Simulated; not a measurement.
# Ti2O: under pressure, part 2 of 3

The task, for Ti2O: put it under pressure.

DFT PBE, scalar-relativistic, plane waves, PAW.

### Step 4. Phonons at Γ at 2 GPa

The input, input.yaml:

```yaml
crystal:
  lattice:
    - [2.9678807991, 0.0, 0.0]
    - [-1.4839403995, 2.5702601674, 0.0]
    - [0.0, 0.0, 4.7958122806]
  atoms:
    - { symbol: Ti, position: [0.6666666667, 0.3333333333, 0.2658550146] }
    - { symbol: Ti, position: [0.3333333333, 0.6666666667, 0.7341449854] }
    - { symbol: O, position: [0.0, 0.0, 0.0] }
basis:
  ecutwfc: 420
kpoints:
  mp_grid: { grid: [18, 18, 10] }
hamiltonian:
  xc: pbe
scf:
  occupations: { method: fermi_dirac, width: 0.15 }
output:
  eigenvalues: true
phonons:
  method: dfpt
  eigenvectors: true
```

The run is started by

```console
$ dft run input.yaml --threads 1 --pin off --max-ram 3072MiB --backend cpu --events-out ev --progress --plain --runs-dir out
```

Output:

```text
Warning: RAYON_NUM_THREADS=1 ignored (pool sized by the plan → 1); use --threads N
band count auto-derived: 20 (N_el = 30.0; filled up to band 15; 19 by the electrons, moments and atoms)
Engine: dft, x86_64-unknown-linux-gnu
Pseudopotentials: kind: paw
Pseudopotential: Ti, paw, valence charge 12, recommended cutoff 420 eV (normal), Ti.paw
Pseudopotential: O, paw, valence charge 6, recommended cutoff 420 eV (normal), O.paw
Functional definition: PBE
  parameter kappa = 0.804
  parameter beta = 0.06672455060314922
  exchange = pbe_x(kappa = kappa, mu = beta*pi^2/3)
  correlation = pbe_c(beta = beta)
Crystal: 3 atoms, lattice volume = 36.584 Å³
Basis set: ecut = 420 eV, 701 PW (Γ), exchange–correlation on 40×40×72 points (8 copies of the dense FFT grid, shifted against one another)
Bands: 20, of which v1, the nominal top of the filled ones, is band 15 counted from 1 (14 counted from 0)
Symmetry: 12 space group operations
k-points: 866 of 3240 (irreducible under 2 space group operations, time reversal used)
Non-local potential: Ti, projectors of the file, l = 0: 3, l = 1: 2, l = 2: 3, l = 3: 1
Non-local potential: O, projectors of the file, l = 0: 2, l = 1: 2, l = 2: 1
PAW form: soft (Blöchl's): semilocal exchange-correlation on the pseudo side does not see the compensation charge
PAW one-centre angular grid: Ti, 590 points (default); XC on 64 Gauss nodes
PAW one-centre angular grid: O, 110 points (default); XC on 64 Gauss nodes
Initial density: superposition of atomic densities (neutral atoms: chi_scale 0, normalization atom), corrected by the library's trained network
Initial wavefunctions: pseudopotential atomic-orbital guess
Functional: x = pbe(κ = 0.804, μ = 0.2195149727645171), c = pbe(β = 0.06672455060314922)
SCF iter   1: F=—  HF=-5569.749537 eV  |F-HF|=—  |Δ(HF+E_count)|=         —  Δρ=7.01e-3  dr2=1.63e-2  ethr=1.77e-3  ⟨swp⟩=4.8  Hψ=151636  notcnv=0
automatic band count: the SCF goes on with 25 bands, as 20 were too few: the levels above may hold too much charge
preconditioner: auto → Kerker (q_TF=auto, 2.640 Å⁻¹)  [metal: Δε(μ)=0.013 eV  Ē_g=10.207 eV  σ=0.150 eV  W_gap=0.02  n_scr=10 (ndim 8)  ℏωp=23.0 eV  f_vac=0.000  D(μ)=1.24/eV (n_scr^D=8)]
SCF iter   2: F=—  HF=-5569.747406 eV  |F-HF|=—  |Δ(HF+E_count)|=   2.13e-3  Δρ=4.07e-3  dr2=7.34e-3  ethr=5.43e-5  ⟨swp⟩=1.0  Hψ=28578  notcnv=0
SCF iter   3: F=—  HF=-5569.746144 eV  |F-HF|=—  |Δ(HF+E_count)|=   1.26e-3  Δρ=7.51e-4  dr2=5.93e-4  ethr=2.45e-5  ⟨swp⟩=2.0  Hψ=23704  notcnv=0
SCF iter   4: F=—  HF=-5569.746009 eV  |F-HF|=—  |Δ(HF+E_count)|=   1.36e-4  Δρ=2.35e-4  dr2=3.76e-5  ethr=1.98e-6  ⟨swp⟩=2.0  Hψ=23740  notcnv=0
SCF iter   5: F=—  HF=-5569.746002 eV  |F-HF|=—  |Δ(HF+E_count)|=   6.70e-6  Δρ=5.63e-5  dr2=1.42e-6  ethr=1.25e-7  ⟨swp⟩=2.1  Hψ=23985  notcnv=0
SCF iter   6: F=—  HF=-5569.746000 eV  |F-HF|=—  |Δ(HF+E_count)|=   2.03e-6  Δρ=1.62e-5  dr2=9.34e-8  ethr=4.74e-9  ⟨swp⟩=2.9  Hψ=36768  notcnv=0
SCF iter   7: F=—  HF=-5569.746000 eV  |F-HF|=—  |Δ(HF+E_count)|=   1.55e-8  Δρ=3.61e-6  dr2=3.35e-9  ethr=3.11e-10  ⟨swp⟩=3.0  Hψ=36729  notcnv=0
SCF iter   8: F=—  HF=-5569.746000 eV  |F-HF|=—  |Δ(HF+E_count)|=  4.00e-10  Δρ=7.91e-7  dr2=1.88e-10  ethr=1.12e-11  ⟨swp⟩=3.0  Hψ=33652  notcnv=0
SCF iter   9: F=—  HF=-5569.746000 eV  |F-HF|=—  |Δ(HF+E_count)|=  2.27e-11  Δρ=1.72e-7  dr2=1.07e-11  ethr=1.00e-12  ⟨swp⟩=1.0  Hψ=21671  notcnv=0
SCF iter  10: F=-5569.746000 eV  HF=-5569.746000 eV  |F-HF|=0.00e0  |Δ(HF+E_count)|=  9.09e-13  Δρ=3.87e-8  dr2=5.36e-13  ethr=1.00e-12  ⟨swp⟩=4.6  Hψ=65643  notcnv=0
SCF 1 converged in 10 iterations: F = -5569.746000 eV  dr2 = 5.36e-13
DFPT response loops at Γ: preconditioner auto → Kerker (q_TF=auto, 2.640 Å⁻¹) (partly filled bands, converged f_vac=0.000); β = 1.00, the filter's whole step (`scf.mixing.beta` (0.50) is not read by the response loops under this deck's `scf.mixing.preconditioner`; to damp them name `kerker` or `kerker_dos`, under which they read `scf.mixing.beta`, and type it under 1.00, their step now; both keys bind the ground state too); Broyden in place of MSR1
the response loops of the zone centre start from zero, take more passes and end by a threshold: the memory limit or budget leaves too little room for the subspace of the ground state's own states beside the solves, or none could be made (phonons.method)
```

It took 4.7 min on 1 thread of Intel Xeon at 2.50GHz (Skylake/Cascade Lake), shared host.

The run hit its time limit, so its numbers aren't used.

### Step 5. Elastic constants at 2 GPa

input.yaml, as its differences from that of step 4:

```diff
@@ -18,5 +18,8 @@
 output:
+  forces: true
+  stress: true
   eigenvalues: true
-phonons:
-  method: dfpt
-  eigenvectors: true
+elastic:
+  mode: relaxed_ion
+  amplitude: 0.005
+  stencil: two_point
```

The run is started by

```console
$ dft run input.yaml --threads 1 --pin off --max-ram 3072MiB --backend cpu --events-out ev --progress --plain --runs-dir out
```

Output:

```text
Warning: RAYON_NUM_THREADS=1 ignored (pool sized by the plan → 1); use --threads N
band count auto-derived: 21 (N_el = 30.0; filled up to band 15; 19 by the electrons, moments and atoms)
Engine: dft, x86_64-unknown-linux-gnu
Pseudopotentials: kind: paw
Pseudopotential: Ti, paw, valence charge 12, recommended cutoff 420 eV (normal), Ti.paw
Pseudopotential: O, paw, valence charge 6, recommended cutoff 420 eV (normal), O.paw
Functional definition: PBE
  parameter kappa = 0.804
  parameter beta = 0.06672455060314922
  exchange = pbe_x(kappa = kappa, mu = beta*pi^2/3)
  correlation = pbe_c(beta = beta)
Crystal: 3 atoms, lattice volume = 36.584 Å³
Basis set: ecut = 420 eV, 701 PW (Γ), exchange–correlation on 40×40×72 points (8 copies of the dense FFT grid, shifted against one another)
Bands: 21, of which v1, the nominal top of the filled ones, is band 15 counted from 1 (14 counted from 0)
Symmetry: 12 space group operations
Space group: P-3m1 (ITA 164), of the structure as read, at distance tolerance 3.3e-5 Å
k-points: 330 of 3240
Non-local potential: Ti, projectors of the file, l = 0: 3, l = 1: 2, l = 2: 3, l = 3: 1
Non-local potential: O, projectors of the file, l = 0: 2, l = 1: 2, l = 2: 1
PAW form: soft (Blöchl's): semilocal exchange-correlation on the pseudo side does not see the compensation charge
PAW one-centre angular grid: Ti, 590 points (default); XC on 64 Gauss nodes
PAW one-centre angular grid: O, 110 points (default); XC on 64 Gauss nodes
Initial density: superposition of atomic densities (neutral atoms: chi_scale 0, normalization atom), corrected by the library's trained network
Initial wavefunctions: pseudopotential atomic-orbital guess
Functional: x = pbe(κ = 0.804, μ = 0.2195149727645171), c = pbe(β = 0.06672455060314922)
SCF iter   1: F=—  HF=-5569.749561 eV  |F-HF|=—  |Δ(HF+E_count)|=         —  Δρ=7.01e-3  dr2=1.63e-2  ethr=1.77e-3  ⟨swp⟩=5.1  Hψ=63238  notcnv=0
automatic band count: the SCF goes on with 27 bands, as 21 were too few: the levels above may hold too much charge
preconditioner: auto → Kerker (q_TF=auto, 2.640 Å⁻¹)  [metal: Δε(μ)=0.013 eV  Ē_g=11.673 eV  σ=0.150 eV  W_gap=0.02  n_scr=10 (ndim 8)  ℏωp=23.0 eV  f_vac=0.000  D(μ)=1.24/eV (n_scr^D=8)]
SCF iter   2: F=—  HF=-5569.747391 eV  |F-HF|=—  |Δ(HF+E_count)|=   2.17e-3  Δρ=4.07e-3  dr2=7.34e-3  ethr=5.43e-5  ⟨swp⟩=1.0  Hψ=11550  notcnv=0
SCF iter   3: F=—  HF=-5569.746124 eV  |F-HF|=—  |Δ(HF+E_count)|=   1.27e-3  Δρ=7.59e-4  dr2=5.87e-4  ethr=2.45e-5  ⟨swp⟩=2.0  Hψ=9463  notcnv=0
SCF iter   4: F=—  HF=-5569.745991 eV  |F-HF|=—  |Δ(HF+E_count)|=   1.32e-4  Δρ=2.34e-4  dr2=3.73e-5  ethr=1.96e-6  ⟨swp⟩=1.9  Hψ=9228  notcnv=0
SCF iter   5: F=—  HF=-5569.746000 eV  |F-HF|=—  |Δ(HF+E_count)|=   8.59e-6  Δρ=5.92e-5  dr2=1.59e-6  ethr=1.24e-7  ⟨swp⟩=2.1  Hψ=9665  notcnv=0
SCF iter   6: F=—  HF=-5569.746000 eV  |F-HF|=—  |Δ(HF+E_count)|=   1.39e-7  Δρ=1.61e-5  dr2=9.00e-8  ethr=5.29e-9  ⟨swp⟩=2.2  Hψ=12986  notcnv=0
SCF iter   7: F=—  HF=-5569.746000 eV  |F-HF|=—  |Δ(HF+E_count)|=   1.07e-8  Δρ=3.71e-6  dr2=3.51e-9  ethr=3.00e-10  ⟨swp⟩=2.4  Hψ=12002  notcnv=0
SCF iter   8: F=—  HF=-5569.746000 eV  |F-HF|=—  |Δ(HF+E_count)|=  1.35e-10  Δρ=8.74e-7  dr2=2.48e-10  ethr=1.17e-11  ⟨swp⟩=2.6  Hψ=13438  notcnv=0
SCF iter   9: F=—  HF=-5569.746000 eV  |F-HF|=—  |Δ(HF+E_count)|=  3.46e-11  Δρ=1.76e-7  dr2=1.06e-11  ethr=8.27e-13 (applied; sched 1.00e-12)  ⟨swp⟩=2.5  Hψ=11999  notcnv=0
SCF iter  10: F=—  HF=-5569.746000 eV  |F-HF|=—  |Δ(HF+E_count)|=    0.00e0  Δρ=3.46e-8  dr2=4.29e-13  ethr=3.53e-14 (applied; sched 1.00e-12)  ⟨swp⟩=1.8  Hψ=9484  notcnv=0  defer=106
[... 1 line left out ...]
SCF 1 converged in 11 iterations: F = -5569.746000 eV  dr2 = 1.89e-14
Crystal: 3 atoms, lattice volume = 36.401 Å³
Bands: 27, of which v1, the nominal top of the filled ones, is band 15 counted from 1 (14 counted from 0)
Symmetry: 4 space group operations
k-points: 866 of 3240
Initial density: handed on by an earlier stage of this run
Initial wavefunctions: pseudopotential atomic-orbital guess (no wavefunctions were taken with the density)
[... 2 lines left out ...]
preconditioner: auto → Kerker (q_TF=auto, 2.642 Å⁻¹)  [metal: Δε(μ)=0.003 eV  Ē_g=11.761 eV  σ=0.150 eV  W_gap=0.00  n_scr=10 (ndim 8)  ℏωp=23.0 eV  f_vac=0.000  D(μ)=1.22/eV (n_scr^D=8)]
[... 10 lines left out ...]
SCF 2 converged in 11 iterations: F = -5569.742693 eV  dr2 = 5.66e-14
relax step   1: F+E_penalty+E_count = -5569.74269292 eV  Δ(F+E_penalty+E_count) = +0.000e0 eV  max|allowed force component| = 2.672e-2 eV/Å  Δτ_max = 0.0000 Å  (11 SCF iters, accepted)
Initial wavefunctions: those handed on with the density
[... 1 line left out ...]
SCF iter   1: F=—  HF=-5569.742742 eV  |F-HF|=—  |Δ(HF+E_count)|=         —  Δρ=2.60e-4  dr2=6.41e-5  ethr=2.17e-7  ⟨swp⟩=1.0  Hψ=83787  notcnv=0
preconditioner: auto → Kerker (q_TF=auto, 2.642 Å⁻¹)  [metal: Δε(μ)=0.005 eV  Ē_g=11.721 eV  σ=0.150 eV  W_gap=0.01  n_scr=10 (ndim 8)  ℏωp=23.0 eV  f_vac=0.000  D(μ)=1.24/eV (n_scr^D=8)]
SCF iter   2: F=—  HF=-5569.742753 eV  |F-HF|=—  |Δ(HF+E_count)|=   1.15e-5  Δρ=1.64e-4  dr2=3.27e-5  ethr=2.14e-7  ⟨swp⟩=1.0  Hψ=22896  notcnv=0
SCF iter   3: F=—  HF=-5569.742743 eV  |F-HF|=—  |Δ(HF+E_count)|=   1.00e-5  Δρ=3.90e-5  dr2=1.10e-6  ethr=1.09e-7  ⟨swp⟩=2.0  Hψ=24900  notcnv=0
SCF iter   4: F=—  HF=-5569.742739 eV  |F-HF|=—  |Δ(HF+E_count)|=   3.97e-6  Δρ=1.24e-5  dr2=5.37e-8  ethr=3.66e-9  ⟨swp⟩=2.0  Hψ=25144  notcnv=0
SCF iter   5: F=—  HF=-5569.742739 eV  |F-HF|=—  |Δ(HF+E_count)|=   2.56e-9  Δρ=2.35e-6  dr2=1.40e-9  ethr=1.79e-10  ⟨swp⟩=2.6  Hψ=34596  notcnv=0
SCF iter   6: F=—  HF=-5569.742739 eV  |F-HF|=—  |Δ(HF+E_count)|=  3.37e-11  Δρ=4.37e-7  dr2=5.65e-11  ethr=4.67e-12  ⟨swp⟩=3.0  Hψ=38172  notcnv=0
SCF iter   7: F=—  HF=-5569.742739 eV  |F-HF|=—  |Δ(HF+E_count)|=    0.00e0  Δρ=9.35e-8  dr2=2.46e-12  ethr=1.88e-13 (applied; sched 1.00e-12)  ⟨swp⟩=2.0  Hψ=33543  notcnv=0  defer=407
SCF iter   8: F=—  HF=-5569.742739 eV  |F-HF|=—  |Δ(HF+E_count)|=    0.00e0  Δρ=2.38e-8  dr2=1.53e-13  ethr=8.19e-15 (applied; sched 1.00e-12)  ⟨swp⟩=2.0  Hψ=34253  notcnv=0  defer=485
SCF iter   9: F=-5569.742739 eV  HF=-5569.742739 eV  |F-HF|=0.00e0  |Δ(HF+E_count)|=    0.00e0  Δρ=5.42e-9  dr2=9.55e-15  ethr=1.00e-12  ⟨swp⟩=3.0  Hψ=53514  notcnv=0
SCF 3 converged in 9 iterations: F = -5569.742739 eV  dr2 = 9.55e-15
relax step   2: F+E_penalty+E_count = -5569.74273938 eV  Δ(F+E_penalty+E_count) = -4.645e-5 eV  max|allowed force component| = 6.145e-3 eV/Å  Δτ_max = 0.0013 Å  (9 SCF iters, accepted)
SCF iter   1: F=—  HF=-5569.742732 eV  |F-HF|=—  |Δ(HF+E_count)|=         —  Δρ=1.00e-4  dr2=7.43e-6  ethr=5.06e-7  ⟨swp⟩=5.0  Hψ=55398  notcnv=0
preconditioner: auto → Kerker (q_TF=auto, 2.642 Å⁻¹)  [metal: Δε(μ)=0.003 eV  Ē_g=11.721 eV  σ=0.150 eV  W_gap=0.00  n_scr=10 (ndim 8)  ℏωp=23.0 eV  f_vac=0.000  D(μ)=1.24/eV (n_scr^D=8)]
Step cancelled. What follows is not a result of the run: it is the report of the last solve that finished, which converged after 9 SCF iterations.
Free energy (F): -5569.742739 eV
Harris-Foulkes:  -5569.742739 eV  (|F-HF|=0.00e0)
Internal energy: -5569.643555 eV  (E = F + TS)
E sigma→0 (E₀):  -5569.693147 eV
Entropy (-TS):   -0.099184 eV (-33.061 meV/atom)
Fermi energy:    15.332180 eV
--- Per-component energies (eV) ---
  E_band       = -261.218221
  E_kinetic    = 723.680276
  E_local      = -1763.056780  (includes V_loc(G=0)·N_el)
  E_nonlocal   = 63.158788
  E_hartree    = 716.366163
  E_xc         = -270.667965
  E_vxc        = -340.804082  (∫ρ·V_xc dr)
  E_paw        = -2253.092587  (= ΣΔE_a)
  E_vpaw       = -376.931382  (= ΣTr[D̂ρ^β])
  E_aug_tail   = 0.002634  (compensation charges beyond the density's cutoff)
  E_ewald      = -2786.034083
  E_smearing   = -0.099184  (= −TS)
  E_closure    = 0.000000  (closes the sum)
  Σ components = -5569.742739   (vs F -5569.742739, Δ=0.00e0)
--- Forces (eV/Å), atoms counted from 1 ---
  atom   1  Ti    -0.00000000    -0.00434225     0.00614534
  atom   2  Ti     0.00000000     0.00434225    -0.00614534
  atom   3  O      0.00000000     0.00000000     0.00000000
  max |Σ_I F_I| component: 0.00e0 eV/Å
End of that report.
Error: SIGTERM received: cancelled by the caller after 1 completed SCF iterations
```

Wall time 3.8 min (1 thread of Intel Xeon at 2.50GHz (Skylake/Cascade Lake), shared host).

The run hit its time limit, so its numbers aren't used.

(Continued in part 3 of 3.)
